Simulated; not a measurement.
**IF5: gradients and densities at the nuclei**

What field gradients would nuclear probes meet in IF5? The gradients are computed first, then checked by further runs. The cell is a computed entry of the Materials Project. Planned: a single point, then r2SCAN, then a check of algorithm with beta with symmetry.

Program: an electronic-structure code. Level of theory: DFT, PBE, plane-wave PAW, default files, scalar-relativistic, as far as a step names no other. These are calculated values, not measurements.

## Step 1: The starting structure

It takes space group C2/c (No. 15, monoclinic). Conventional cell: a = 14.921 Å, b = 6.801 Å, c = 17.991 Å, α = 90.00°, β = 93.04°, γ = 90.00°. Around I (site symmetry 1) lie 5 F at 1.82 to 1.91 Å. I (site symmetry 1) has 5 F at 1.83 to 1.91 Å as nearest neighbours. I (site symmetry 2) has 5 F at 1.83 to 1.91 Å as nearest neighbours. F (site symmetry 1) is surrounded by 1 I at 1.91 Å. Around F (site symmetry 1) lie 1 I at 1.90 Å. F (site symmetry 2) has 1 I at 1.83 Å as nearest neighbours. Only part of the 16 independent sites is listed.

Coordinates:

```
CELL_PARAMETERS angstrom
7.46034 -3.40046 0.00000
7.46034 3.40046 0.00000
-0.95304 0.00000 17.96589
ATOMIC_POSITIONS crystal
I 0.89844 0.53100 0.34554
I 0.46900 0.10156 0.15446
I 0.10156 0.46900 0.65446
I 0.53100 0.89844 0.84554
I 0.79451 0.41650 0.05307
I 0.58350 0.20549 0.44693
I 0.20549 0.58350 0.94693
I 0.41650 0.79451 0.55307
I 0.25707 0.74293 0.25000
I 0.74293 0.25707 0.75000
F 0.69640 0.64867 0.42342
F 0.35133 0.30360 0.07658
F 0.30360 0.35133 0.57658
F 0.64867 0.69640 0.92342
F 0.11148 0.45977 0.41861
F 0.54023 0.88852 0.08139
F 0.88852 0.54023 0.58139
F 0.45977 0.11148 0.91861
F 0.12373 0.33137 0.27829
F 0.66863 0.87627 0.22171
F 0.01211 0.98789 0.75000
F 0.98789 0.01211 0.25000
F 0.89357 0.31915 0.69757
F 0.68085 0.10643 0.80243
F 0.10643 0.68085 0.30243
F 0.31915 0.89357 0.19757
F 0.85382 0.28377 0.83985
F 0.71623 0.14618 0.66015
F 0.14618 0.71623 0.16015
F 0.28377 0.85382 0.33985
F 0.14142 0.97753 0.58844
F 0.02247 0.85858 0.91156
F 0.85858 0.02247 0.41156
F 0.97753 0.14142 0.08844
F 0.29485 0.70171 0.49114
F 0.29829 0.70515 0.00886
F 0.70515 0.29829 0.50886
F 0.70171 0.29485 0.99114
F 0.29407 0.03004 0.49001
F 0.96996 0.70593 0.00999
F 0.70593 0.96996 0.50999
F 0.03004 0.29407 0.99001
F 0.44754 0.94692 0.62744
F 0.05308 0.55246 0.87256
F 0.55246 0.05308 0.37256
F 0.94692 0.44754 0.12744
F 0.45611 0.61920 0.63034
F 0.38080 0.54389 0.86966
F 0.54389 0.38080 0.36966
F 0.61920 0.45611 0.13034
F 0.28316 0.97151 0.87795
F 0.02849 0.71684 0.62205
F 0.71684 0.02849 0.12205
F 0.97151 0.28316 0.37795
F 0.52528 0.71056 0.78140
F 0.28944 0.47472 0.71860
F 0.47472 0.28944 0.21860
F 0.71056 0.52528 0.28140
F 0.33137 0.12373 0.77829
F 0.87627 0.66863 0.72171
```

## Step 2: Gradients at the starting positions

Input file input.yaml:

```yaml
crystal:
  lattice:
    - [7.4603408239, -3.400458735, 0.0]
    - [7.4603408239, 3.400458735, 0.0]
    - [-0.9530415241, 0.0, 17.9658916823]
  atoms:
    - { symbol: I, position: [0.8984448, 0.53100293, 0.34553854] }
    - { symbol: I, position: [0.46899707, 0.1015552, 0.15446146] }
    - { symbol: I, position: [0.1015552, 0.46899707, 0.65446146] }
    - { symbol: I, position: [0.53100293, 0.8984448, 0.84553854] }
    - { symbol: I, position: [0.79451119, 0.41650243, 0.05306867] }
    - { symbol: I, position: [0.58349757, 0.20548881, 0.44693133] }
    - { symbol: I, position: [0.20548881, 0.58349757, 0.94693133] }
    - { symbol: I, position: [0.41650243, 0.79451119, 0.55306867] }
    - { symbol: I, position: [0.25707098, 0.74292902, 0.25] }
    - { symbol: I, position: [0.74292902, 0.25707098, 0.75] }
    - { symbol: F, position: [0.69639789, 0.64866871, 0.42342345] }
    - { symbol: F, position: [0.35133129, 0.30360211, 0.07657655] }
    - { symbol: F, position: [0.30360211, 0.35133129, 0.57657655] }
    - { symbol: F, position: [0.64866871, 0.69639789, 0.92342345] }
    - { symbol: F, position: [0.11148121, 0.45977282, 0.41860809] }
    - { symbol: F, position: [0.54022718, 0.88851879, 0.08139191] }
    - { symbol: F, position: [0.88851879, 0.54022718, 0.58139191] }
    - { symbol: F, position: [0.45977282, 0.11148121, 0.91860809] }
    - { symbol: F, position: [0.12372802, 0.33137152, 0.27828634] }
    - { symbol: F, position: [0.66862848, 0.87627198, 0.22171366] }
    - { symbol: F, position: [0.01210794, 0.98789206, 0.75] }
    - { symbol: F, position: [0.98789206, 0.01210794, 0.25] }
    - { symbol: F, position: [0.8935723, 0.31915076, 0.69757026] }
    - { symbol: F, position: [0.68084924, 0.1064277, 0.80242974] }
    - { symbol: F, position: [0.1064277, 0.68084924, 0.30242974] }
    - { symbol: F, position: [0.31915076, 0.8935723, 0.19757026] }
    - { symbol: F, position: [0.85382475, 0.28377419, 0.83985399] }
    - { symbol: F, position: [0.71622581, 0.14617525, 0.66014601] }
    - { symbol: F, position: [0.14617525, 0.71622581, 0.16014601] }
    - { symbol: F, position: [0.28377419, 0.85382475, 0.33985399] }
    - { symbol: F, position: [0.14141819, 0.97752748, 0.58843768] }
    - { symbol: F, position: [0.02247252, 0.85858181, 0.91156232] }
    - { symbol: F, position: [0.85858181, 0.02247252, 0.41156232] }
    - { symbol: F, position: [0.97752748, 0.14141819, 0.08843768] }
    - { symbol: F, position: [0.29485125, 0.70170758, 0.4911369] }
    - { symbol: F, position: [0.29829242, 0.70514875, 0.0088631] }
    - { symbol: F, position: [0.70514875, 0.29829242, 0.5088631] }
    - { symbol: F, position: [0.70170758, 0.29485125, 0.9911369] }
    - { symbol: F, position: [0.29407311, 0.0300424, 0.49001269] }
    - { symbol: F, position: [0.9699576, 0.70592689, 0.00998731] }
    - { symbol: F, position: [0.70592689, 0.9699576, 0.50998731] }
    - { symbol: F, position: [0.0300424, 0.29407311, 0.99001269] }
    - { symbol: F, position: [0.44753771, 0.94691939, 0.62744152] }
    - { symbol: F, position: [0.05308061, 0.55246229, 0.87255848] }
    - { symbol: F, position: [0.55246229, 0.05308061, 0.37255848] }
    - { symbol: F, position: [0.94691939, 0.44753771, 0.12744152] }
    - { symbol: F, position: [0.45611066, 0.61920232, 0.63033668] }
    - { symbol: F, position: [0.38079768, 0.54388934, 0.86966332] }
    - { symbol: F, position: [0.54388934, 0.38079768, 0.36966332] }
    - { symbol: F, position: [0.61920232, 0.45611066, 0.13033668] }
    - { symbol: F, position: [0.28315544, 0.97151275, 0.87794937] }
    - { symbol: F, position: [0.02848725, 0.71684456, 0.62205063] }
    - { symbol: F, position: [0.71684456, 0.02848725, 0.12205063] }
    - { symbol: F, position: [0.97151275, 0.28315544, 0.37794937] }
    - { symbol: F, position: [0.52528439, 0.71055811, 0.78139589] }
    - { symbol: F, position: [0.28944189, 0.47471561, 0.71860411] }
    - { symbol: F, position: [0.47471561, 0.28944189, 0.21860411] }
    - { symbol: F, position: [0.71055811, 0.52528439, 0.28139589] }
    - { symbol: F, position: [0.33137152, 0.12372802, 0.77828634] }
    - { symbol: F, position: [0.87627198, 0.66862848, 0.72171366] }
kpoints:
  mp_grid: { grid: [4, 4, 2] }
scf:
  occupations: { method: fermi_dirac, width: 0.02 }
hamiltonian:
  xc: pbe
  pseudopotentials: { kind: paw }
output:
  forces: true
  stress: true
  populations: true
  efg: { quadrupole_moments_barn: { I: -0.68822 }, contact_densities: true }
```

Launch:

```sh
> dft run input.yaml --threads 4 --pin off --max-ram 8192MiB --backend cpu --events-out ev --progress --plain --runs-dir out
```

What it wrote:

```text
Warning: RAYON_NUM_THREADS=4 ignored (pool sized by the plan → 4); use --threads N
I: output.efg is read without spin–orbit coupling, which moves field gradients at and beside such atoms by some per cent and up to a factor of two; PAW files take it under magnetization.noncollinear and magnetization.spin_orbit
Engine: dft, x86_64-unknown-linux-gnu
Pseudopotentials: kind: paw
Pseudopotential: I, paw, valence charge 17, recommended cutoff 420 eV (normal), I.paw
Pseudopotential: F, paw, valence charge 7, recommended cutoff 420 eV (normal), F.paw
Functional definition: PBE
  parameter kappa = 0.804
  parameter beta = 0.06672455060314922
  exchange = pbe_x(kappa = kappa, mu = beta*pi^2/3)
  correlation = pbe_c(beta = beta)
Crystal: 60 atoms, lattice volume = 911.538 Å³
Basis set: ecut = 420 eV, 17823 PW (Γ), exchange–correlation on 120×120×250 points (8 copies of the dense FFT grid, shifted against one another)
Bands: 320, of which v1, the nominal top of the filled ones, is band 260 counted from 1 (259 counted from 0)
Symmetry: 4 space group operations
Space group: C2/c (ITA 15), of the structure as read, at distance tolerance 9.7e-5 Å
k-points: 14 of 32
Non-local potential: I, projectors of the file, l = 0: 2, l = 1: 2, l = 2: 2, l = 3: 2
Non-local potential: F, projectors of the file, l = 0: 2, l = 1: 2, l = 2: 1
PAW form: soft (Blöchl's): semilocal exchange-correlation on the pseudo side does not see the compensation charge
PAW one-centre angular grid: I, 590 points (default); XC on 64 Gauss nodes
PAW one-centre angular grid: F, 110 points (default); XC on 64 Gauss nodes
Initial density: superposition of atomic densities (neutral atoms: chi_scale 0, normalization atom), corrected by the library's trained network
Initial wavefunctions: pseudopotential atomic-orbital guess
Functional: x = pbe(κ = 0.804, μ = 0.2195149727645171), c = pbe(β = 0.06672455060314922)
SCF iter   1: F=—  HF=-115502.529256 eV  |F-HF|=—  |Δ(HF+E_count)|=         —  Δρ=1.03e-2  dr2=1.03e0  ethr=1.77e-3  ⟨swp⟩=6.0  Hψ=20142  notcnv=0  defer=383
preconditioner: auto → Resta (q_TF=auto, 2.485 Å⁻¹)  ε∞=3.2  [insulator: Δε(μ)=5.213 eV  Ē_g=17.007 eV  σ=0.020 eV  W_gap=1.00  n_scr=230 (ndim 8)  ℏωp=25.2 eV  f_vac=0.233  D(μ)=0.00/eV (n_scr^D=0)  ε∞_Penn≈3.2]
SCF iter   2: F=—  HF=-115502.284246 eV  |F-HF|=—  |Δ(HF+E_count)|=   2.45e-1  Δρ=5.80e-3  dr2=1.55e-1  ethr=1.99e-4  ⟨swp⟩=3.0  Hψ=7170  notcnv=0  defer=740
SCF iter   3: F=—  HF=-115502.248836 eV  |F-HF|=—  |Δ(HF+E_count)|=   3.54e-2  Δρ=2.22e-3  dr2=4.92e-2  ethr=2.98e-5  ⟨swp⟩=2.6  Hψ=7136  notcnv=0  defer=740
[... 3 lines left out ...]
SCF iter   7: F=—  HF=-115502.233827 eV  |F-HF|=—  |Δ(HF+E_count)|=   1.06e-5  Δρ=2.83e-5  dr2=5.31e-6  ethr=2.25e-8  ⟨swp⟩=2.0  Hψ=6385  notcnv=0  defer=740
SCF iter   8: F=—  HF=-115502.232380 eV  |F-HF|=—  |Δ(HF+E_count)|=   1.45e-3  Δρ=1.82e-5  dr2=1.91e-6  ethr=1.02e-9  ⟨swp⟩=2.0  Hψ=7140  notcnv=0  defer=740
SCF iter   9: F=-115502.232380 eV  HF=-115502.232380 eV  |F-HF|=7.99e-8  |Δ(HF+E_count)|=   2.07e-8  Δρ=3.49e-6  dr2=8.64e-8  ethr=1.92e-11  ⟨swp⟩=17.0  Hψ=30934  notcnv=0
SCF 1 converged in 9 iterations: F = -115502.232380 eV  dr2 = 8.64e-8
SCF converged after 9 iterations
Free energy (F): -115502.232380 eV
Harris-Foulkes:  -115502.232380 eV  (|F-HF|=7.99e-8)
Internal energy: -115502.232380 eV  (E = F + TS)
E sigma→0 (E₀):  -115502.232380 eV
Fermi energy:    4.021010 eV
--- Per-component energies (eV) ---
[... 14 lines left out ...]
--- Forces (eV/Å), atoms counted from 1 ---
  atom   1  I      0.61472082     0.50554137    -0.24418819
  atom   2  I     -0.61472082     0.50554137     0.24418819
  atom   3  I     -0.61472082    -0.50554137     0.24418819
  atom   4  I      0.61472082    -0.50554137    -0.24418819
  atom   5  I      0.31158199     0.73655861    -0.28041929
  atom   6  I     -0.31158199     0.73655861     0.28041929
[... 54 lines left out ...]
  max |Σ_I F_I| component: 5.55e-16 eV/Å
--- Stress (GPa, compression-positive) ---
        6.019422       0.000000       0.184745
[... 65 lines left out ...]
            electrostatic potential = -734.526912 V   contact ρ = 3130.679784 e/Å³
  atom  32  F  V_zz =   +23.516906   η = 0.0108   by run symmetry: allowed
            electrostatic potential = -734.526912 V   contact ρ = 3130.679784 e/Å³
  atom  33  F  V_zz =   +23.516906   η = 0.0108   by run symmetry: allowed
            electrostatic potential = -734.526912 V   contact ρ = 3130.679784 e/Å³
  atom  34  F  V_zz =   +23.516906   η = 0.0108   by run symmetry: allowed
            electrostatic potential = -734.526912 V   contact ρ = 3130.679784 e/Å³
  atom  35  F  V_zz =   +16.966093   η = 0.0948   by run symmetry: allowed
            electrostatic potential = -735.019648 V   contact ρ = 3130.215568 e/Å³
  atom  36  F  V_zz =   +16.966093   η = 0.0948   by run symmetry: allowed
            electrostatic potential = -735.019648 V   contact ρ = 3130.215568 e/Å³
  atom  37  F  V_zz =   +16.966093   η = 0.0948   by run symmetry: allowed
            electrostatic potential = -735.019648 V   contact ρ = 3130.215568 e/Å³
  atom  38  F  V_zz =   +16.966093   η = 0.0948   by run symmetry: allowed
            electrostatic potential = -735.019648 V   contact ρ = 3130.215568 e/Å³
  atom  39  F  V_zz =   +17.024293   η = 0.0856   by run symmetry: allowed
            electrostatic potential = -735.070039 V   contact ρ = 3130.368767 e/Å³
  atom  40  F  V_zz =   +17.024293   η = 0.0856   by run symmetry: allowed
            electrostatic potential = -735.070039 V   contact ρ = 3130.368767 e/Å³
  atom  41  F  V_zz =   +17.024293   η = 0.0856   by run symmetry: allowed
            electrostatic potential = -735.070039 V   contact ρ = 3130.368767 e/Å³
  atom  42  F  V_zz =   +17.024293   η = 0.0856   by run symmetry: allowed
            electrostatic potential = -735.070039 V   contact ρ = 3130.368767 e/Å³
  atom  43  F  V_zz =   +16.755246   η = 0.0716   by run symmetry: allowed
            electrostatic potential = -735.018545 V   contact ρ = 3130.094651 e/Å³
  atom  44  F  V_zz =   +16.755246   η = 0.0716   by run symmetry: allowed
            electrostatic potential = -735.018545 V   contact ρ = 3130.094651 e/Å³
  atom  45  F  V_zz =   +16.755246   η = 0.0716   by run symmetry: allowed
            electrostatic potential = -735.018545 V   contact ρ = 3130.094651 e/Å³
  atom  46  F  V_zz =   +16.755246   η = 0.0716   by run symmetry: allowed
            electrostatic potential = -735.018545 V   contact ρ = 3130.094651 e/Å³
  atom  47  F  V_zz =   +16.883981   η = 0.0835   by run symmetry: allowed
            electrostatic potential = -735.070731 V   contact ρ = 3130.052875 e/Å³
  atom  48  F  V_zz =   +16.883981   η = 0.0835   by run symmetry: allowed
            electrostatic potential = -735.070731 V   contact ρ = 3130.052875 e/Å³
  atom  49  F  V_zz =   +16.883981   η = 0.0835   by run symmetry: allowed
            electrostatic potential = -735.070731 V   contact ρ = 3130.052875 e/Å³
  atom  50  F  V_zz =   +16.883981   η = 0.0835   by run symmetry: allowed
            electrostatic potential = -735.070731 V   contact ρ = 3130.052875 e/Å³
  atom  51  F  V_zz =   +24.013003   η = 0.0126   by run symmetry: allowed
            electrostatic potential = -734.369416 V   contact ρ = 3130.930238 e/Å³
  atom  52  F  V_zz =   +24.013003   η = 0.0126   by run symmetry: allowed
            electrostatic potential = -734.369416 V   contact ρ = 3130.930238 e/Å³
  atom  53  F  V_zz =   +24.013003   η = 0.0126   by run symmetry: allowed
            electrostatic potential = -734.369416 V   contact ρ = 3130.930238 e/Å³
  atom  54  F  V_zz =   +24.013003   η = 0.0126   by run symmetry: allowed
            electrostatic potential = -734.369416 V   contact ρ = 3130.930238 e/Å³
  atom  55  F  V_zz =   +16.881119   η = 0.1117   by run symmetry: allowed
            electrostatic potential = -734.766953 V   contact ρ = 3130.081547 e/Å³
  atom  56  F  V_zz =   +16.881119   η = 0.1117   by run symmetry: allowed
            electrostatic potential = -734.766953 V   contact ρ = 3130.081547 e/Å³
  atom  57  F  V_zz =   +16.881119   η = 0.1117   by run symmetry: allowed
            electrostatic potential = -734.766953 V   contact ρ = 3130.081547 e/Å³
  atom  58  F  V_zz =   +16.881119   η = 0.1117   by run symmetry: allowed
            electrostatic potential = -734.766953 V   contact ρ = 3130.081547 e/Å³
  atom  59  F  V_zz =   +17.680515   η = 0.0841   by run symmetry: allowed
            electrostatic potential = -734.779231 V   contact ρ = 3130.026435 e/Å³
  atom  60  F  V_zz =   +17.680515   η = 0.0841   by run symmetry: allowed
            electrostatic potential = -734.779231 V   contact ρ = 3130.026435 e/Å³
--- Band table (eV; the first three rows and the last of 14) ---
[... 4 lines left out ...]
--- Löwdin populations: 60 sites ---
  site symbol       q [e]
[... 60 lines left out ...]
  spilling = 0.007468 (of n_electrons = 520.000000)
```

Wall time 3 min (4 threads of Intel Xeon at 2.70GHz, shared host); peak memory 6.3 GiB.

The run ends with gap on the mesh 5.01 eV, largest force 0.859 eV/Å, pressure 5.9 GPa.

Like atoms gathered into sites: the first 14 of 16.

```tsv
site	atoms	first shell	V_zz (10²¹ V/m²)	η	C_Q (MHz)
I1	1, 2, 3, 4	5 F at 1.82–1.91 Å	-46.8	0.01	779 (¹²⁷I)
I5	5, 6, 7, 8	5 F at 1.83–1.91 Å	-44.8	0.04	745 (¹²⁷I)
I9	9, 10	5 F at 1.83–1.91 Å	-44.9	0.28	748 (¹²⁷I)
F11	11, 12, 13, 14	1 I at 1.91 Å	17.24	0.11	–
F15	15, 16, 17, 18	1 I at 1.91 Å	16.93	0.13	–
F19	19, 20, 59, 60	1 I at 1.90 Å	17.68	0.08	–
F21	21, 22	1 I at 1.83 Å	23.7	0.03	–
F23	23, 24, 25, 26	1 I at 1.91 Å	17.38	0.08	–
F27	27, 28, 29, 30	1 I at 1.89 Å	16.86	0.13	–
F31	31, 32, 33, 34	1 I at 1.83 Å	23.5	0.01	–
F35	35, 36, 37, 38	1 I at 1.90 Å	16.97	0.09	–
F39	39, 40, 41, 42	1 I at 1.89 Å	17.02	0.09	–
F43	43, 44, 45, 46	1 I at 1.91 Å	16.76	0.07	–
F47	47, 48, 49, 50	1 I at 1.91 Å	16.88	0.08	–
```

V_zz is the principal component of the electric field gradient with the largest magnitude, η = (V_xx − V_yy)/V_zz and C_Q = eQV_zz/h. Q values from Pyykkö, Mol. Phys. 116, 1328 (2018). A dash under C_Q marks elements without a common quadrupolar isotope.

Direction of the V_zz axis (Cartesian unit vector):

```tsv
site	atom	x	y	z
I1	1	0.72	0.62	-0.30
I5	5	0.37	0.87	-0.33
I9	9	0.00	1.00	0.00
F11	11	-0.36	0.57	0.74
F15	15	0.54	-0.51	0.67
F19	19	-0.15	0.75	0.65
F21	21	0.00	1.00	0.00
F23	23	0.87	-0.14	-0.48
F27	27	0.51	-0.11	0.86
F31	31	-0.39	0.85	0.35
```

(Part 1 of 3 ends here.)
